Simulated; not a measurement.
# Al2InN3: energy over volume and cell shape, part 3 of 4

How does the energy of Al2InN3 (Cmc2_1, No. 36; 12 atoms in the cell) change over two coordinates at once? A grid of runs gives the map.

DFT LDA, scalar-relativistic, plane waves, PAW.

## 4. Reference cell

Input file input.yaml:

```yaml
crystal:
  lattice:
    - [4.8362358266, -2.7814043137, 0.0]
    - [4.8362358266, 2.7814043137, 0.0]
    - [0.0, 0.0, 5.1663900927]
  atoms:
    - { symbol: Al, position: [0.0079415211, 0.3349865408, 0.9916859604] }
    - { symbol: Al, position: [0.6650134592, 0.9920584789, 0.9916859604] }
    - { symbol: Al, position: [0.9920584789, 0.6650134592, 0.4916859604] }
    - { symbol: Al, position: [0.3349865408, 0.0079415211, 0.4916859604] }
    - { symbol: In, position: [0.3221999761, 0.6778000239, 0.9874513034] }
    - { symbol: In, position: [0.6778000239, 0.3221999761, 0.4874513034] }
    - { symbol: "N", position: [0.0350941391, 0.333373531, 0.3562094523] }
    - { symbol: "N", position: [0.666626469, 0.9649058609, 0.3562094523] }
    - { symbol: "N", position: [0.9649058609, 0.666626469, 0.8562094523] }
    - { symbol: "N", position: [0.333373531, 0.0350941391, 0.8562094523] }
    - { symbol: "N", position: [0.3002606421, 0.6997393579, 0.4047578412] }
    - { symbol: "N", position: [0.6997393579, 0.3002606421, 0.9047578412] }
basis:
  ecutwfc: 520.0
kpoints:
  mp_grid: { grid: [6, 6, 6] }
hamiltonian:
  xc: lda
  pseudopotentials: { kind: paw, paw: { folder: soft_1 } }
scf:
  occupations: { method: gaussian, width: 0.05 }
output:
  forces: true
  stress: true
  eigenvalues: true
```

Started as:

```
dft run input.yaml --threads 4 --pin off --max-ram 8192MiB --backend cpu --events-out ev --progress --plain --runs-dir out
```

Standard output, shortened:

```text
Warning: <dir> the record states the generating functional pbe (its physics header spells it `PBE`), which answers neither for hamiltonian.xc's functional nor for the lda family's — results may be inconsistent (PPs are generated against a specific XC)
[...]
Warning: RAYON_NUM_THREADS=4 ignored (pool sized by the plan → 4); use --threads N
[...]
Pseudopotentials: kind: paw
Pseudopotential: Al, paw, valence charge 3, recommended cutoff 420 eV (normal), <dir>
Pseudopotential: In, paw, valence charge 13, recommended cutoff 420 eV (normal), <dir>
[...]
  atom   2  Al     0.00060612     0.00020448     0.00058009
  atom   3  Al     0.00060612    -0.00020448     0.00058009
  atom   4  Al    -0.00060612    -0.00020448     0.00058009
  atom   5  In     0.00000000     0.00026540     0.00007149
  atom   6  In    -0.00000000    -0.00026540     0.00007149
  atom   7  N      0.00014036     0.00051637    -0.00068777
  atom   8  N     -0.00014036     0.00051637    -0.00068777
[...]
--- Stress (GPa, compression-positive) ---
       -0.000047       0.000000       0.000000
        0.000000       0.007103       0.000000
        0.000000       0.000000      -0.001211
  P = ⅓ Tr σ = 0.0019 GPa (0.019 kbar)
--- Band table (eV; the first three rows and the last of 52) ---
[...]
```

Run time: 18 s. Hardware: 4 threads of Arm Neoverse N1, shared host; peak memory 0.65 GiB.

## 5. The grid

The energy is mapped over volume and the cell's shape.

The axes are (1) volume per atom: 7 values from 10.19 to 12.97 Å³; (2) stretch along b over the lengths across it, relative to the relaxed cell: 7 values from 0.923 to 1.083.

Nothing else is relaxed (fractional coordinates fixed). Energies count from the relaxed crystal. Points are written as (first, second).

Below, 8 of the grid's runs; all are launched alike.

## 6. Grid point (12.97 Å³, 1.083)

input.yaml: that of step 4 with these lines changed.

```diff
@@ -2,5 +2,5 @@
   lattice:
-    - [4.8362358266, -2.7814043137, 0.0]
-    - [4.8362358266, 2.7814043137, 0.0]
-    - [0.0, 0.0, 5.1663900927]
+    - [4.8899992368, -3.0471537006, 0.0]
+    - [4.8899992368, 3.0471537006, 0.0]
+    - [0.0, 0.0, 5.223823758]
   atoms:
@@ -31 +31,5 @@
   eigenvalues: true
+  write_density: true
+  write_potential: true
+  elf: true
+  volumetric_format: npy
```

Started as:

```
dft run input.yaml --threads 4 --pin off --max-ram 8192MiB --backend cpu --events-out ev --progress --plain --runs-dir out
```

Standard output:

```text
Warning: <dir> the record states the generating functional pbe (its physics header spells it `PBE`), which answers neither for hamiltonian.xc's functional nor for the lda family's — results may be inconsistent (PPs are generated against a specific XC)
Warning: <dir> the record states the generating functional pbe (its physics header spells it `PBE`), which answers neither for hamiltonian.xc's functional nor for the lda family's — results may be inconsistent (PPs are generated against a specific XC)
Warning: <dir> the record states the generating functional pbe (its physics header spells it `PBE`), which answers neither for hamiltonian.xc's functional nor for the lda family's — results may be inconsistent (PPs are generated against a specific XC)
Warning: RAYON_NUM_THREADS=4 ignored (pool sized by the plan → 4); use --threads N
[... 8 set-up lines as earlier in the session ...]
Crystal: 12 atoms, lattice volume = 155.676 Å³
Basis set: ecut = 520 eV, 4227 PW (Γ)
Bands: 46, of which v1, the nominal top of the filled ones, is band 34 counted from 1 (33 counted from 0)
[... 1 set-up line as earlier in the session ...]
Space group: Cmc21 (ITA 36), of the structure as read, at distance tolerance 5.4e-5 Å
k-points: 52 of 216 (time reversal used)
[... 13 set-up lines as earlier in the session ...]
SCF iter   1: F=—  HF=-15225.323334 eV  |F-HF|=—  |Δ(HF+E_count)|=         —  Δρ=9.23e-2  dr2=1.71e1  ethr=3.10e-3  ⟨swp⟩=6.3  Hψ=9911  notcnv=0  defer=48
preconditioner: auto → Resta (q_TF=auto, 2.377 Å⁻¹)  ε∞=4.0  [insulator: Δε(μ)=2.679 eV  Ē_g=14.263 eV  σ=0.050 eV  W_gap=1.00  n_scr=26 (ndim 8)  ℏωp=24.5 eV  f_vac=0.000  D(μ)=0.00/eV (n_scr^D=0)  ε∞_Penn≈4.0]
SCF iter   2: F=—  HF=-15221.082845 eV  |F-HF|=—  |Δ(HF+E_count)|=    4.24e0  Δρ=3.94e-2  dr2=2.92e0  ethr=3.10e-3  ⟨swp⟩=3.0  Hψ=5128  notcnv=0  defer=299
SCF iter   3: F=—  HF=-15220.177339 eV  |F-HF|=—  |Δ(HF+E_count)|=   9.06e-1  Δρ=9.48e-3  dr2=1.24e-1  ethr=3.10e-3  ⟨swp⟩=2.0  Hψ=3352  notcnv=0  defer=299
SCF iter   4: F=—  HF=-15220.145332 eV  |F-HF|=—  |Δ(HF+E_count)|=   3.20e-2  Δρ=1.15e-3  dr2=1.85e-3  ethr=1.83e-4  ⟨swp⟩=2.1  Hψ=3130  notcnv=0  defer=308
SCF iter   5: F=—  HF=-15220.145906 eV  |F-HF|=—  |Δ(HF+E_count)|=   5.73e-4  Δρ=2.86e-4  dr2=1.31e-4  ethr=2.72e-6  ⟨swp⟩=2.9  Hψ=4052  notcnv=0  defer=308
SCF iter   6: F=—  HF=-15220.145898 eV  |F-HF|=—  |Δ(HF+E_count)|=   7.33e-6  Δρ=6.62e-5  dr2=6.17e-6  ethr=1.92e-7  ⟨swp⟩=2.0  Hψ=3826  notcnv=0  defer=308
SCF iter   7: F=—  HF=-15220.145834 eV  |F-HF|=—  |Δ(HF+E_count)|=   6.40e-5  Δρ=1.73e-5  dr2=3.50e-7  ethr=9.08e-9  ⟨swp⟩=2.5  Hψ=3748  notcnv=0  defer=308
SCF iter   8: F=-15220.145834 eV  HF=-15220.145834 eV  |F-HF|=8.80e-9  |Δ(HF+E_count)|=   1.12e-7  Δρ=3.27e-6  dr2=1.47e-8  ethr=1.47e-10  ⟨swp⟩=17.1  Hψ=19058  notcnv=0
SCF 1 converged in 8 iterations: F = -15220.145834 eV  dr2 = 1.47e-8
SCF converged after 8 iterations
Free energy (F): -15220.145834 eV
Harris-Foulkes:  -15220.145834 eV  (|F-HF|=8.80e-9)
Internal energy: -15220.145834 eV  (E = F + TS)
E sigma→0 (E₀):  -15220.145834 eV
Fermi energy:    7.777208 eV
--- Per-component energies (eV) ---
  E_band       = -21.290693
  E_kinetic    = 1296.232906
  E_local      = -3647.573955  (includes V_loc(G=0)·N_el)
  E_nonlocal   = 918.878260
  E_hartree    = 1429.665188
  E_xc         = -783.313825
  E_vxc        = -744.898991  (∫ρ·V_xc dr)
  E_paw        = -10634.786044  (= ΣΔE_a)
  E_vpaw       = -703.259080  (= ΣTr[D̂ρ^β])
  E_aug_tail   = -0.000405  (compensation charges beyond the density's cutoff)
  E_ewald      = -3800.520159
  E_core_change = 1.272200  (= ΣΔE_core)
  E_smearing   = -0.000000  (= −TS)
  E_closure    = -0.000000  (closes the sum)
  Σ components = -15220.145834   (vs F -15220.145834, Δ=0.00e0)
--- Forces (eV/Å), atoms counted from 1 ---
  atom   1  Al     0.00943820    -0.16131213    -0.24820533
  atom   2  Al    -0.00943820    -0.16131213    -0.24820533
  atom   3  Al    -0.00943820     0.16131213    -0.24820533
  atom   4  Al     0.00943820     0.16131213    -0.24820533
  atom   5  In    -0.00000000    -0.31054251    -0.15168587
  atom   6  In    -0.00000000     0.31054251    -0.15168587
  atom   7  N      0.06648027    -0.28078910     0.31643296
  atom   8  N     -0.06648027    -0.28078910     0.31643296
  atom   9  N     -0.06648027     0.28078910     0.31643296
  atom  10  N      0.06648027     0.28078910     0.31643296
  atom  11  N      0.00000000    -0.24237062     0.01524776
  atom  12  N      0.00000000     0.24237062     0.01524776
  max |Σ_I F_I| component: 3.43e-5 eV/Å
--- Stress (GPa, compression-positive) ---
      -10.824811       0.000000       0.000000
        0.000000     -28.025926      -0.000000
        0.000000      -0.000000      -9.614917
  P = ⅓ Tr σ = -16.1552 GPa (-161.552 kbar)
--- Band table (eV; the first three rows and the last of 52) ---
  k-point 0: bands = ["-7.3045", "-6.9370", "-6.6938", "-6.5805", "-6.5643", "-6.3342", "-5.9041", "-5.8783", "-5.8416", "-5.8378", "-5.7295", "-4.9133", "-4.6685", "-4.5336", "-4.2582", "-4.2103", "1.5627", "2.6226", "2.6494", "2.8343", "2.8598", "3.4448", "3.5784", "4.5048", "4.5975", "4.6725", "4.9103", "5.0232", "5.0715", "5.9469", "6.3152", "6.6573", "6.9235", "6.9249", "8.6290", "10.5148", "12.1067", "12.2031", "13.6464", "13.7496", "14.1382", "14.5142", "15.2852", "15.5085", "15.5548", "15.9305"]
  k-point 1: bands = ["-7.2364", "-6.9109", "-6.6423", "-6.5785", "-6.5650", "-6.3435", "-5.8963", "-5.8761", "-5.8506", "-5.8421", "-5.7415", "-4.9952", "-4.6514", "-4.5334", "-4.3345", "-4.3040", "1.8700", "2.5089", "2.5750", "2.7212", "2.8239", "3.0864", "3.1932", "4.7334", "4.7941", "4.9035", "5.0389", "5.2220", "5.5461", "6.0069", "6.3480", "6.3480", "6.6172", "6.8714", "9.1369", "10.5816", "12.3921", "12.4473", "13.6752", "13.7114", "14.0784", "14.4273", "14.7742", "14.8396", "15.3616", "15.9268"]
  k-point 2: bands = ["-7.0733", "-6.8746", "-6.5740", "-6.5669", "-6.5053", "-6.3605", "-5.8735", "-5.8703", "-5.8542", "-5.8520", "-5.7638", "-5.2917", "-4.6096", "-4.5402", "-4.4869", "-4.4082", "2.1626", "2.1970", "2.3916", "2.5087", "3.0272", "3.1482", "3.1876", "4.2634", "4.2818", "5.0990", "5.5675", "5.5939", "5.9889", "6.3607", "6.4115", "6.4485", "6.5025", "6.7273", "9.9313", "10.7315", "12.9323", "13.0089", "13.5333", "13.6341", "13.6809", "13.9556", "14.1768", "14.2204", "15.0530", "15.1985"]
  k-point 51: bands = ["-6.7531", "-6.7531", "-6.7246", "-6.7246", "-6.1986", "-6.1986", "-5.8754", "-5.8754", "-5.8496", "-5.8496", "-5.2796", "-5.2796", "-5.0755", "-5.0755", "-4.7672", "-4.7672", "1.5872", "1.5872", "2.7165", "2.7165", "3.1772", "3.1772", "5.2225", "5.2225", "5.3063", "5.3063", "5.4116", "5.4116", "5.8273", "5.8273", "6.1023", "6.1023", "6.3698", "6.3698", "11.2477", "11.2477", "12.0713", "12.0713", "12.1510", "12.1510", "13.5029", "13.5029", "14.4071", "14.4071", "15.6155", "15.6155"]
```

Wall time 26 s (4 threads of Arm Neoverse N1, shared host); peak memory 0.73 GiB.

The maps below are laid out on this run's own conventional cell (a, b, c = 9.780, 6.094, 5.224 Å).

Density in a lattice plane of the grid's cell (edges 9.78 and 5.22 Å, at 0.164 of the third edge), which holds Al and In and N.

Ten even steps from ' ' (0.05 e/Å³) to '@' (10.31 e/Å³):
```
                                                
                                                
                                                
                      --++--                    
                    ..++@@++..                  
                      ::--::                    
                                                
      ..--::..          ..          ..::--..    
      ..::--..        ::--::        ..--::..    
                      ......                    
```
Columns run along the first of these edges and rows up along the second, over one cell in 24 and 10 even steps from the bottom left corner. Atoms in the plane (fractional): Al at (0.83, 0.51), Al at (0.17, 0.51), In at (0.50, 0.51), N at (0.82, 0.14), N at (0.18, 0.14).

ELF in the same plane.

Ten even steps from ' ' (0.00) to '@' (0.88):
```
::....::::::::......--++++++--......::::::::....
::::..      ..::::....      ....::::..      ..::
****++::..::==++==--..::::::..--==++==::..::++**
%%%%%%::  ..++**++::::..  ..::::++**++..  ::%%%%
##%%**  --  ::==--::::      ::::--==::  --  **%%
----::::--==::......::::..::::......::==--::::--
  ..--%%@@@@##--  ..::------::..  --##@@@@%%--..
..::**%%****%%**..::**%%%%%%**::..**%%****%%**::
::::++%%==**@@##::==%%%%::%%%%==::##@@**==%%++::
::::::##%%@@%%++..==%%@@%%@@%%==..++%%@@%%##::::
```
Columns run along the first of these edges and rows up along the second, over one cell in 24 and 10 even steps from the bottom left corner. Atoms in the plane (fractional): Al at (0.83, 0.51), Al at (0.17, 0.51), In at (0.50, 0.51), N at (0.82, 0.14), N at (0.18, 0.14).

Both are smooth fields of the valence electrons: close to the nuclei they are not physical.

The highest ELF values outside the cores: 0.90 on the N–Al line, 0.8 Å from N; 0.82 in the shell around N, 0.7 Å from N.

That is 121 meV/atom from the zero.

## 7. Grid point (12.05 Å³, 1.083)

input.yaml: that of step 6 with these lines changed.

```diff
@@ -2,5 +2,5 @@
   lattice:
-    - [4.8899992368, -3.0471537006, 0.0]
-    - [4.8899992368, 3.0471537006, 0.0]
-    - [0.0, 0.0, 5.223823758]
+    - [4.7706358954, -2.9727736384, 0.0]
+    - [4.7706358954, 2.9727736384, 0.0]
+    - [0.0, 0.0, 5.0963118651]
   atoms:
@@ -31,5 +31 @@
   eigenvalues: true
-  write_density: true
-  write_potential: true
-  elf: true
-  volumetric_format: npy
```

Started as:

```
dft run input.yaml --threads 4 --pin off --max-ram 8192MiB --backend cpu --events-out ev --progress --plain --runs-dir out
```

Standard output, shortened:

```text
Warning: <dir> the record states the generating functional pbe (its physics header spells it `PBE`), which answers neither for hamiltonian.xc's functional nor for the lda family's — results may be inconsistent (PPs are generated against a specific XC)
[...]
Warning: RAYON_NUM_THREADS=4 ignored (pool sized by the plan → 4); use --threads N
[...]
[... 3 set-up lines as earlier in the session ...]
[...]
  atom   2  Al    -0.07109902    -0.35514081    -0.41990525
  atom   3  Al    -0.07109902     0.35514081    -0.41990525
  atom   4  Al     0.07109902     0.35514081    -0.41990525
  atom   5  In     0.00000000    -0.54313556    -0.30845627
  atom   6  In    -0.00000000     0.54313556    -0.30845627
  atom   7  N      0.10738641    -0.50238134     0.48381268
  atom   8  N     -0.10738641    -0.50238134     0.48381268
[...]
--- Stress (GPa, compression-positive) ---
        0.480801       0.000000      -0.000000
        0.000000     -20.377788       0.000000
       -0.000000       0.000000       2.168141
  P = ⅓ Tr σ = -5.9096 GPa (-59.096 kbar)
--- Band table (eV; the first three rows and the last of 52) ---
[...]
```

Run time: 18 s. Hardware: 4 threads of Arm Neoverse N1, shared host; peak memory 0.66 GiB.

That is 55 meV/atom from the zero.

## 8. Point (10.19 Å³, 0.923)

input.yaml: that of step 7 with these lines changed.

```diff
@@ -2,5 +2,5 @@
   lattice:
-    - [4.7706358954, -2.9727736384, 0.0]
-    - [4.7706358954, 2.9727736384, 0.0]
-    - [0.0, 0.0, 5.0963118651]
+    - [4.7599793092, -2.5267566645, 0.0]
+    - [4.7599793092, 2.5267566645, 0.0]
+    - [0.0, 0.0, 5.0849277881]
   atoms:
```

Started as:

```
dft run input.yaml --threads 4 --pin off --max-ram 8192MiB --backend cpu --events-out ev --progress --plain --runs-dir out
```

Standard output, shortened:

```text
[...]
SCF converged after 8 iterations
Free energy (F): -15219.365962 eV
[...]
E sigma→0 (E₀):  -15219.365962 eV
Fermi energy:    11.582089 eV
[...]
--- Forces (eV/Å), atoms counted from 1 ---
  atom   1  Al    -0.18301371     1.32773602     0.92828220
  atom   2  Al     0.18301371     1.32773602     0.92828220
  atom   3  Al     0.18301371    -1.32773602     0.92828220
[...]
  atom   5  In     0.00000000     2.00181602     0.63106079
  atom   6  In     0.00000000    -2.00181602     0.63106079
  atom   7  N     -0.05316713     1.44091217    -1.07038293
  atom   8  N      0.05316713     1.44091217    -1.07038293
[...]
--- Stress (GPa, compression-positive) ---
       22.875582       0.000000       0.000000
        0.000000      58.187379      -0.000000
        0.000000      -0.000000      18.083677
  P = ⅓ Tr σ = 33.0489 GPa (330.489 kbar)
--- Band table (eV; the first three rows and the last of 52) ---
[...]
```

It took 16 s on 4 threads of Arm Neoverse N1, shared host; peak memory 0.61 GiB.

That is 186 meV/atom from the zero.

## 9. Grid point (10.19 Å³, 1.083)

input.yaml: that of step 8 with these lines changed.

```diff
@@ -2,5 +2,5 @@
   lattice:
-    - [4.7599793092, -2.5267566645, 0.0]
-    - [4.7599793092, 2.5267566645, 0.0]
-    - [0.0, 0.0, 5.0849277881]
+    - [4.5122795048, -2.8117814596, 0.0]
+    - [4.5122795048, 2.8117814596, 0.0]
+    - [0.0, 0.0, 4.8203183147]
   atoms:
```

Started as:

```
dft run input.yaml --threads 4 --pin off --max-ram 8192MiB --backend cpu --events-out ev --progress --plain --runs-dir out
```

Standard output, shortened:

```text
[...]
SCF converged after 8 iterations
Free energy (F): -15219.436575 eV
[...]
E sigma→0 (E₀):  -15219.436575 eV
Fermi energy:    11.582636 eV
[...]
--- Forces (eV/Å), atoms counted from 1 ---
  atom   1  Al     0.26170557    -0.92808634    -0.92145626
  atom   2  Al    -0.26170557    -0.92808634    -0.92145626
  atom   3  Al    -0.26170557     0.92808634    -0.92145626
[...]
  atom   5  In    -0.00000000    -1.23588749    -0.76500560
  atom   6  In     0.00000000     1.23588749    -0.76500560
  atom   7  N      0.31338196    -1.20154246     0.92572193
  atom   8  N     -0.31338196    -1.20154246     0.92572193
[...]
--- Stress (GPa, compression-positive) ---
       42.226437       0.000000       0.000000
        0.000000      10.518991       0.000000
        0.000000       0.000000      45.476237
  P = ⅓ Tr σ = 32.7406 GPa (327.406 kbar)
--- Band table (eV; the first three rows and the last of 52) ---
[...]
```

It took 17 s on 4 threads of Arm Neoverse N1, shared host; peak memory 0.59 GiB.

On the map this point reads 180 meV/atom.

## 10. Point (12.51 Å³, 0.923)

input.yaml: that of step 9 with these lines changed.

```diff
@@ -2,5 +2,5 @@
   lattice:
-    - [4.5122795048, -2.8117814596, 0.0]
-    - [4.5122795048, 2.8117814596, 0.0]
-    - [0.0, 0.0, 4.8203183147]
+    - [5.0961858112, -2.705226352, 0.0]
+    - [5.0961858112, 2.705226352, 0.0]
+    - [0.0, 0.0, 5.4440860268]
   atoms:
@@ -31 +31,5 @@
   eigenvalues: true
+  write_density: true
+  write_potential: true
+  elf: true
+  volumetric_format: npy
```

Started as:

```
dft run input.yaml --threads 4 --pin off --max-ram 8192MiB --backend cpu --events-out ev --progress --plain --runs-dir out
```

Standard output, shortened:

```text
[...]
SCF converged after 8 iterations
Free energy (F): -15220.601754 eV
[...]
E sigma→0 (E₀):  -15220.601754 eV
Fermi energy:    8.304211 eV
[...]
--- Forces (eV/Å), atoms counted from 1 ---
  atom   1  Al    -0.09069133     0.53663843     0.31957782
  atom   2  Al     0.09069133     0.53663843     0.31957782
  atom   3  Al     0.09069133    -0.53663843     0.31957782
[...]
  atom   5  In     0.00000000     0.78241278     0.28521922
  atom   6  In     0.00000000    -0.78241278     0.28521922
  atom   7  N     -0.09923861     0.68118241    -0.35340910
  atom   8  N      0.09923861     0.68118241    -0.35340910
[...]
--- Stress (GPa, compression-positive) ---
      -18.289065       0.000000       0.000000
        0.000000       3.086289       0.000000
        0.000000       0.000000     -18.900946
  P = ⅓ Tr σ = -11.3679 GPa (-113.679 kbar)
--- Band table (eV; the first three rows and the last of 52) ---
[...]
```

It took 28 s on 4 threads of Arm Neoverse N1, shared host; peak memory 0.7 GiB.

Axes a, b and c in the maps are those of this run's conventional cell (a, b, c = 10.192, 5.410, 5.444 Å).

Density in a lattice plane of the grid's cell (edges 10.19 and 5.44 Å, at 0.164 of the third edge), which holds Al and In and N.

Ten even steps from ' ' (0.05 e/Å³) to '@' (10.08 e/Å³):
```
                      ::++::                    
                                                
                                                
                                                
..                    ......                    
      ..::--..        ::--::        ..--::..    
      ..::::            ..            ::::..    
                                                
                      ..--..                    
                    ..++@@++..                  
```
Columns run along the first of these edges and rows up along the second, over one cell in 24 and 10 even steps from the bottom left corner. Atoms in the plane (fractional): Al at (0.17, 0.99), Al at (0.83, 0.99), In at (0.50, 0.99), N at (0.18, 0.36), N at (0.82, 0.36).

ELF in the same plane.

Values, 6 rows by 12 columns:
```
0.72 0.51 0.10 0.45 0.58 0.19 0.25 0.19 0.58 0.45 0.10 0.51
0.19 0.12 0.06 0.10 0.28 0.10 0.12 0.10 0.28 0.10 0.06 0.12
0.25 0.24 0.73 0.75 0.15 0.75 0.74 0.75 0.15 0.75 0.73 0.24
0.16 0.51 0.32 0.81 0.18 0.69 0.63 0.69 0.18 0.81 0.32 0.51
0.09 0.22 0.84 0.52 0.05 0.17 0.19 0.17 0.05 0.52 0.84 0.22
0.76 0.64 0.23 0.29 0.38 0.23 0.00 0.23 0.38 0.29 0.23 0.64
```
Columns run along the first of these edges and rows up along the second, over one cell in 12 and 6 even steps from the bottom left corner. Atoms in the plane (fractional): Al at (0.17, 0.99), Al at (0.83, 0.99), In at (0.50, 0.99), N at (0.18, 0.36), N at (0.82, 0.36).

Both are smooth fields of the valence electrons: close to the nuclei they are not physical.

Maxima of ELF outside the ion cores: 0.90 on the N–Al line, 0.8 Å from N; 0.81 in the shell around N, 0.7 Å from N.

Energy on the map's scale: 83 meV/atom.

[end of part 3 of 4]
